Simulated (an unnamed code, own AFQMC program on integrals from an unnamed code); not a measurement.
**SiGeH2 (singlet): AFQMC on the coupled-cluster ladder, cc-pVDZ**

Aim: compute SiGeH2 (singlet) with auxiliary-field quantum Monte Carlo on the same integrals as coupled cluster, and set the energies side by side.

Computed with the unnamed code, Gaussian basis, and an in-house AFQMC program on its integrals; all values are calculated. Level: cc-pVDZ, frozen cores.

Plan: PBE (unrestricted); r2SCAN (unrestricted); PBE0 (unrestricted); B3LYP (unrestricted); wB97M-V (unrestricted); B2PLYP (unrestricted); CCSD(T) on RHF; CCSDT(Q) on RHF; CCSD(T) on RHF; CCSD(T) on RHF; PBE (unrestricted); r2SCAN (unrestricted); PBE0 (unrestricted); B3LYP (unrestricted); wB97M-V (unrestricted); B2PLYP (unrestricted); Phaseless AFQMC, CISD trial on RHF; Phaseless AFQMC, single-determinant trial on RHF; Free-projection AFQMC, CISD trial on RHF; Phaseless AFQMC, CISD trial on RHF; Phaseless AFQMC, single-determinant trial on RHF; Free-projection AFQMC, single-determinant trial on RHF; UHF; CCSD(T) on UHF; CCSDT(Q) on UHF; Phaseless AFQMC, CISD trial on UHF; Free-projection AFQMC, CISD trial on UHF; Free-projection AFQMC, single-determinant trial on UHF.

4 further runs of the same task are left out: 4 that didn't finish.

## (1) The system

The geometry is a PBE0/def2-TZVP stationary point (not a proven minimum). No spin-orbit coupling is included. The filled d shell of Ge may be among the frozen orbitals whatever the setting's name suggests; the logs give the count.

4 atoms, charge 0, spin multiplicity 1.

Atoms are counted from 1 here; the program's logs count them from 0.

Bond lengths: Si1–Ge2 2.255 Å, Si1–H3 1.488 Å, Si1–H4 1.488 Å. Angles: Ge2–Si1–H3 124.1°, Ge2–Si1–H4 124.1°, H3–Si1–H4 111.9°.

## (2) PBE (unrestricted)

Contents of in.yaml:

```yaml
crystal:
  periodic: [false, false, false]
  atoms:
    - {symbol: Si, position_ang: [0.000000, 0.000000, 1.577849]}
    - {symbol: Ge, position_ang: [0.000000, 0.000000, -0.676984]}
    - {symbol: H, position_ang: [0.000000, 1.233043, 2.411565]}
    - {symbol: H, position_ang: [0.000000, -1.233043, 2.411565]}
basis:
  gaussian: {orbitals: cc-pVDZ}
magnetization: {spin_polarized: true, initial_magnetization: 0}
hamiltonian: {xc: {name: PBE}}
output: {orbitals: {seedname: orbitals}}
```

The run is started by

```
dft run in.yaml --threads 1 --pin off --events-out ev --progress --plain --max-ram 1843MiB
```

Log (excerpt; [...] marks lines left out):

```text
Functional definition: PBE
  name "PBE"
  cite "Perdew, Burke & Ernzerhof, Phys. Rev. Lett. 77, 3865 (1996) doi:10.1103/PhysRevLett.77.3865"
  parent pbe
[...]
598 factors; integrals over basis functions are off by at most 1.3e-3 eV
[...]
mean field -64412.73628860 eV, -2367.1243980852 hartree, gradient 7.9e-6 eV, S^2 0.089530; 15 other end points of the search recorded, 0 dependent functions left out
reference -64412.73631738 eV, -2367.1243991430 hartree; 24, 24 occupied and 31, 31 virtual orbitals, 598 factors
Total energy: -64412.73631738 eV, -2367.1243991430 hartree
```

It took 9.5 s on 1 thread of Arm Neoverse V2, shared host.

From the report: ⟨S²⟩ of the determinant 0.090 (pure singlet: 0.00).

## (3) r2SCAN (unrestricted)

Edit in.yaml of step 2 so:

```diff
@@ -10,3 +10,2 @@
 magnetization: {spin_polarized: true, initial_magnetization: 0}
-hamiltonian: {xc: {name: PBE}}
-output: {orbitals: {seedname: orbitals}}
+hamiltonian: {xc: {name: r2SCAN}}
```

Same command.

Log (excerpt; [...] marks lines left out):

```text
Functional definition: r2SCAN
  name "r2SCAN"
  cite "Furness, Kaplan, Ning, Perdew & Sun, J. Phys. Chem. Lett. 11, 8208 (2020) doi:10.1021/acs.jpclett.0c02405"
  cite "Furness, Kaplan, Ning, Perdew & Sun, J. Phys. Chem. Lett. 11, 9248 (2020) doi:10.1021/acs.jpclett.0c03077"
  parent r2scan
[...]
598 factors; integrals over basis functions are off by at most 1.3e-3 eV
[...]
mean field -64424.20700894 eV, -2367.5459392825 hartree, gradient 7.4e-6 eV, S^2 0.355402; 14 other end points of the search recorded, 0 dependent functions left out
reference -64424.20701858 eV, -2367.5459396368 hartree; 24, 24 occupied and 31, 31 virtual orbitals, 598 factors
Total energy: -64424.20701858 eV, -2367.5459396368 hartree
```

Run time: 21 s. Hardware: 1 thread of Arm Neoverse V2, shared host.

From the report: ⟨S²⟩ of the determinant 0.355 (pure singlet: 0.00).

## (4) PBE0 (unrestricted)

Edit in.yaml of step 3 so:

```diff
@@ -10,2 +10,3 @@
 magnetization: {spin_polarized: true, initial_magnetization: 0}
-hamiltonian: {xc: {name: r2SCAN}}
+hamiltonian: {xc: {name: PBE0}}
+output: {orbitals: {seedname: orbitals}}
```

Same command.

Log (excerpt; [...] marks lines left out):

```text
Functional definition: PBE0
  name "PBE0"
  cite "Adamo & Barone, J. Chem. Phys. 110, 6158 (1999) doi:10.1063/1.478522"
  cite "Perdew, Burke & Ernzerhof, Phys. Rev. Lett. 77, 3865 (1996) doi:10.1103/PhysRevLett.77.3865"
  parent pbe
[...]
598 factors; integrals over basis functions are off by at most 1.3e-3 eV
[...]
mean field -64414.86176734 eV, -2367.2025079883 hartree, gradient 1.2e-5 eV, S^2 0.142569; 6 other end points of the search recorded, 0 dependent functions left out
reference -64414.86178902 eV, -2367.2025087850 hartree; 24, 24 occupied and 31, 31 virtual orbitals, 598 factors
Total energy: -64414.86178902 eV, -2367.2025087850 hartree
```

Wall time 7 s (1 thread of Arm Neoverse V2, shared host).

From the report: ⟨S²⟩ of the determinant 0.143 (pure singlet: 0.00).

## (5) B3LYP (unrestricted)

Edit in.yaml of step 4 so:

```diff
@@ -10,3 +10,2 @@
 magnetization: {spin_polarized: true, initial_magnetization: 0}
-hamiltonian: {xc: {name: PBE0}}
-output: {orbitals: {seedname: orbitals}}
+hamiltonian: {xc: {name: B3LYP}}
```

Same command.

Log (excerpt; [...] marks lines left out):

```text
Functional definition: B3LYP
  name "B3LYP"
  cite "Stephens, Devlin, Chabalowski & Frisch, J. Phys. Chem. 98, 11623 (1994) doi:10.1021/j100096a001"
  cite "Becke, Phys. Rev. A 38, 3098 (1988) doi:10.1103/PhysRevA.38.3098"
  cite "Lee, Yang & Parr, Phys. Rev. B 37, 785 (1988) doi:10.1103/PhysRevB.37.785"
  cite "Vosko, Wilk & Nusair, Can. J. Phys. 58, 1200 (1980) doi:10.1139/p80-159"
[...]
598 factors; integrals over basis functions are off by at most 1.3e-3 eV
[...]
mean field -64427.27615306 eV, -2367.6587282486 hartree, gradient 6.8e-6 eV, S^2 0.054096; 10 other end points of the search recorded, 0 dependent functions left out
reference -64427.27635880 eV, -2367.6587358094 hartree; 24, 24 occupied and 31, 31 virtual orbitals, 598 factors
Total energy: -64427.27635880 eV, -2367.6587358094 hartree
```

Wall time 11 s (1 thread of Arm Neoverse V2, shared host).

From the report: ⟨S²⟩ of the determinant 0.054 (pure singlet: 0.00).

## (6) wB97M-V (unrestricted)

Edit in.yaml of step 5 so:

```diff
@@ -10,2 +10,3 @@
 magnetization: {spin_polarized: true, initial_magnetization: 0}
-hamiltonian: {xc: {name: B3LYP}}
+hamiltonian: {xc: {name: wB97M-V}}
+output: {orbitals: {seedname: orbitals}}
```

Same command.

Log (excerpt; [...] marks lines left out):

```text
Functional definition: wB97M-V
  name "wB97M-V"
  cite "Mardirossian & Head-Gordon, J. Chem. Phys. 144, 214110 (2016) doi:10.1063/1.4952647"
  cite "Becke, J. Chem. Phys. 107, 8554 (1997) doi:10.1063/1.475007"
  cite "Vydrov & Van Voorhis, J. Chem. Phys. 133, 244103 (2010) doi:10.1063/1.3521275"
  # Of w^i u^j: cxij and so on, Table III.
[...]
  gx(w, u) = 1 - cx + cx01*u + cx10*w
[...]
598 factors; integrals over basis functions are off by at most 1.3e-3 eV
184 factors; integrals over basis functions are off by at most 6.2e-6 eV
[...]
mean field -64421.49315872 eV, -2367.4462071264 hartree, gradient 4.9e-6 eV, S^2 0.000000; 3 other end points of the search recorded, 0 dependent functions left out
reference -64421.49319261 eV, -2367.4462083719 hartree; 24, 24 occupied and 31, 31 virtual orbitals, 598 factors
Total energy: -64421.49319261 eV, -2367.4462083719 hartree
```

Wall time 19 s (1 thread of Arm Neoverse V2, shared host); peak memory 0.25 GiB.

From the report: ⟨S²⟩ of the determinant 0.000 (pure singlet: 0.00).

## (7) B2PLYP (unrestricted)

Edit in.yaml of step 6 so:

```diff
@@ -10,3 +10,3 @@
 magnetization: {spin_polarized: true, initial_magnetization: 0}
-hamiltonian: {xc: {name: wB97M-V}}
-output: {orbitals: {seedname: orbitals}}
+hamiltonian: {xc: {name: B2PLYP}}
+correlation: {electrons: outside_noble_gas}
```

Same command.

Log (excerpt; [...] marks lines left out):

```text
Functional definition: B2PLYP
  name "B2PLYP"
  cite "Grimme, J. Chem. Phys. 124, 034108 (2006) doi:10.1063/1.2148954"
  cite "Becke, Phys. Rev. A 38, 3098 (1988) doi:10.1103/PhysRevA.38.3098"
  cite "Lee, Yang & Parr, Phys. Rev. B 37, 785 (1988) doi:10.1103/PhysRevB.37.785"
[...]
598 factors; integrals over basis functions are off by at most 1.3e-3 eV
[...]
mean field -64408.90253448 eV, -2366.9835102199 hartree, gradient 2.5e-6 eV, S^2 0.209396; 8 other end points of the search recorded, 0 dependent functions left out
19 core orbitals not correlated: weight in the atoms' cores, before any rotation towards them, 1.000 or more for the frozen orbitals, at most 0.000 for the correlated occupied ones
reference -64408.90266566 eV, -2366.9835150408 hartree; 5, 5 occupied and 31, 31 virtual orbitals, 598 factors
second order -5.81137317 eV of doubles, -0.00000000 eV of singles
Total energy: -64410.47173642 eV, -2367.0411773275 hartree
```

It took 9 s on 1 thread of Arm Neoverse V2, shared host.

From the report: ⟨S²⟩ of the determinant 0.209 (pure singlet: 0.00).

## (8) CCSD(T) on RHF

Edit in.yaml of step 7 so:

```diff
@@ -9,4 +9,3 @@
   gaussian: {orbitals: cc-pVDZ}
-magnetization: {spin_polarized: true, initial_magnetization: 0}
-hamiltonian: {xc: {name: B2PLYP}}
-correlation: {electrons: outside_noble_gas}
+magnetization: {spin_polarized: false}
+correlation: {method: ccsd_t, electrons: outside_noble_gas, hamiltonian_folder: ham}
```

The command is unchanged.

Log (excerpt; [...] marks lines left out):

```text
Functional definition: HF
  name "HF"
  cite "Fock, Z. Phys. 61, 126 (1930) doi:10.1007/BF01340294"
  parent pbe
[...]
598 factors; integrals over basis functions are off by at most 1.3e-3 eV
[...]
mean field -64364.57379429 eV, -2365.3544590650 hartree, gradient 2.1e-6 eV, S^2 0.000000; 1 other end points of the search recorded, 0 dependent functions left out; unrestricted orbitals would lower it
[...]
reference -64364.57379429 eV, -2365.3544590650 hartree; 5, 5 occupied and 31, 31 virtual orbitals, 598 factors
second order -4.52269186 eV of doubles, -0.00000000 eV of singles
cycle   1  -5.55731162 eV  change    8.7e-6 eV  update   4.9e-4
[...]
cycle   7  -5.55727289 eV  change    1.6e-6 eV  update   1.2e-6
perturbative correction -0.22769959 eV, -0.0083678055 hartree
Total energy: -64370.35876677 eV, -2365.5670528824 hartree
```

Wall time 1.3 s (1 thread of Arm Neoverse V2, shared host).

From the report: correlation -5.7850 eV; T1 0.020; largest double amplitude 0.17.

This run also writes the integrals to the folder ham.

## (9) CCSDT(Q) on RHF

Edit in.yaml of step 8 so:

```diff
@@ -10,2 +10,2 @@
 magnetization: {spin_polarized: false}
-correlation: {method: ccsd_t, electrons: outside_noble_gas, hamiltonian_folder: ham}
+correlation: {method: ccsdt_q, electrons: outside_noble_gas}
```

The command is unchanged.

Log (excerpt; [...] marks lines left out):

```text
Functional definition: HF
  name "HF"
  cite "Fock, Z. Phys. 61, 126 (1930) doi:10.1007/BF01340294"
  parent pbe
[...]
1066 factors; integrals over basis functions are off by at most 1.6e-7 eV
[...]
mean field -64364.57384422 eV, -2365.3544608998 hartree, gradient 2.2e-6 eV, S^2 0.000000; 1 other end points of the search recorded, 0 dependent functions left out; unrestricted orbitals would lower it
[...]
reference -64364.57384422 eV, -2365.3544608998 hartree; 5, 5 occupied and 31, 31 virtual orbitals, 1066 factors
second order -4.52272804 eV of doubles, -0.00000000 eV of singles
cycle   1  -5.20659515 eV  change   -6.8e-1 eV  update   9.9e-2
[...]
cycle  18  -5.82091472 eV  change    5.0e-7 eV  update   3.9e-7
perturbative correction -0.01797879 eV, -0.0006607084 hartree
Total energy: -64370.41273773 eV, -2365.5690362787 hartree
```

Run time: 5 s. Hardware: 1 thread of Arm Neoverse V2, shared host.

From the report: correlation -5.8389 eV; T1 0.020; largest double amplitude 0.20.

## (10) CCSD(T) on RHF

Edit in.yaml of step 9 so:

```diff
@@ -8,4 +8,4 @@
 basis:
-  gaussian: {orbitals: cc-pVDZ}
+  gaussian: {orbitals: def2-TZVPP}
 magnetization: {spin_polarized: false}
-correlation: {method: ccsdt_q, electrons: outside_noble_gas}
+correlation: {method: ccsd_t, electrons: outside_noble_gas}
```

Launched as before.

Log (excerpt; [...] marks lines left out):

```text
Functional definition: HF
  name "HF"
  cite "Fock, Z. Phys. 61, 126 (1930) doi:10.1007/BF01340294"
  parent pbe
[...]
719 factors; integrals over basis functions are off by at most 9.6e-4 eV
[...]
mean field -64365.68112155 eV, -2365.3951525912 hartree, gradient 2.5e-6 eV, S^2 0.000000; 1 other end points of the search recorded, 0 dependent functions left out; unrestricted orbitals would lower it
[...]
reference -64365.68112155 eV, -2365.3951525912 hartree; 5, 5 occupied and 94, 94 virtual orbitals, 719 factors
second order -5.53749664 eV of doubles, -0.00000000 eV of singles
cycle   1  -6.49742546 eV  change   -3.3e-1 eV  update   2.2e-2
[...]
cycle   9  -6.51162875 eV  change    2.0e-6 eV  update   4.2e-6
perturbative correction -0.32946918 eV, -0.0121077692 hartree
Total energy: -64372.52221948 eV, -2365.6465583033 hartree
```

Run time: 4.9 s. Hardware: 1 thread of Arm Neoverse V2, shared host; peak memory 0.31 GiB.

From the report: correlation -6.8411 eV; T1 0.020; largest double amplitude 0.15.

## (11) CCSD(T) on RHF

Edit in.yaml of step 10 so:

```diff
@@ -8,3 +8,3 @@
 basis:
-  gaussian: {orbitals: def2-TZVPP}
+  gaussian: {orbitals: "def2-QZVPP.json"}
 magnetization: {spin_polarized: false}
```

Launched as before.

Log (excerpt; [...] marks lines left out):

```text
Functional definition: HF
  name "HF"
  cite "Fock, Z. Phys. 61, 126 (1930) doi:10.1007/BF01340294"
  parent pbe
[...]
1366 factors; integrals over basis functions are off by at most 7.8e-4 eV
[...]
mean field -64367.05438228 eV, -2365.4456189924 hartree, gradient 2.9e-6 eV, S^2 0.000000; 1 other end points of the search recorded, 0 dependent functions left out; unrestricted orbitals would lower it
[...]
reference -64367.05438228 eV, -2365.4456189924 hartree; 5, 5 occupied and 195, 195 virtual orbitals, 1366 factors
second order -5.92259123 eV of doubles, -0.00000000 eV of singles
cycle   1  -6.76891197 eV  change   -4.5e-1 eV  update   2.9e-2
[...]
cycle   9  -6.79681291 eV  change    7.5e-6 eV  update   6.0e-6
perturbative correction -0.36104265 eV, -0.0132680728 hartree
Total energy: -64374.21223785 eV, -2365.7086653326 hartree
```

It took 31 s on 1 thread of Arm Neoverse V2, shared host; peak memory 1.5 GiB.

From the report: correlation -7.1579 eV; T1 0.021; largest double amplitude 0.14.

## (12) PBE (unrestricted)

Edit in.yaml of step 11 so:

```diff
@@ -8,4 +8,5 @@
 basis:
-  gaussian: {orbitals: "def2-QZVPP.json"}
-magnetization: {spin_polarized: false}
-correlation: {method: ccsd_t, electrons: outside_noble_gas}
+  gaussian: {orbitals: def2-TZVP}
+magnetization: {spin_polarized: true, initial_magnetization: 0}
+hamiltonian: {xc: {name: PBE}}
+output: {orbitals: {seedname: orbitals}}
```

Launched as before.

Log (excerpt; [...] marks lines left out):

```text
Functional definition: PBE
  name "PBE"
  cite "Perdew, Burke & Ernzerhof, Phys. Rev. Lett. 77, 3865 (1996) doi:10.1103/PhysRevLett.77.3865"
  parent pbe
[...]
698 factors; their error is unknown
[...]
mean field -64413.85719188 eV, -2367.1655905212 hartree, gradient 5.6e-6 eV, S^2 0.123626; 17 other end points of the search recorded, 0 dependent functions left out
reference -64413.85722336 eV, -2367.1655916780 hartree; 24, 24 occupied and 73, 73 virtual orbitals, 698 factors
Total energy: -64413.85722336 eV, -2367.1655916780 hartree
```

Wall time 21 s (1 thread of Arm Neoverse V2, shared host).

From the report: ⟨S²⟩ of the determinant 0.124 (pure singlet: 0.00).

## (13) r2SCAN (unrestricted)

Edit in.yaml of step 12 so:

```diff
@@ -10,3 +10,2 @@
 magnetization: {spin_polarized: true, initial_magnetization: 0}
-hamiltonian: {xc: {name: PBE}}
-output: {orbitals: {seedname: orbitals}}
+hamiltonian: {xc: {name: r2SCAN}}
```

The command is unchanged.

Log (excerpt; [...] marks lines left out):

```text
Functional definition: r2SCAN
  name "r2SCAN"
  cite "Furness, Kaplan, Ning, Perdew & Sun, J. Phys. Chem. Lett. 11, 8208 (2020) doi:10.1021/acs.jpclett.0c02405"
  cite "Furness, Kaplan, Ning, Perdew & Sun, J. Phys. Chem. Lett. 11, 9248 (2020) doi:10.1021/acs.jpclett.0c03077"
  parent r2scan
[...]
698 factors; their error is unknown
[...]
mean field -64425.35446908 eV, -2367.5881076649 hartree, gradient 2.5e-5 eV, S^2 0.414602; 14 other end points of the search recorded, 0 dependent functions left out
reference -64425.35448056 eV, -2367.5881080869 hartree; 24, 24 occupied and 73, 73 virtual orbitals, 698 factors
Total energy: -64425.35448056 eV, -2367.5881080869 hartree
```

Run time: 37 s. Hardware: 1 thread of Arm Neoverse V2, shared host.

From the report: ⟨S²⟩ of the determinant 0.415 (pure singlet: 0.00).

(Continued in part 2 of 3.)
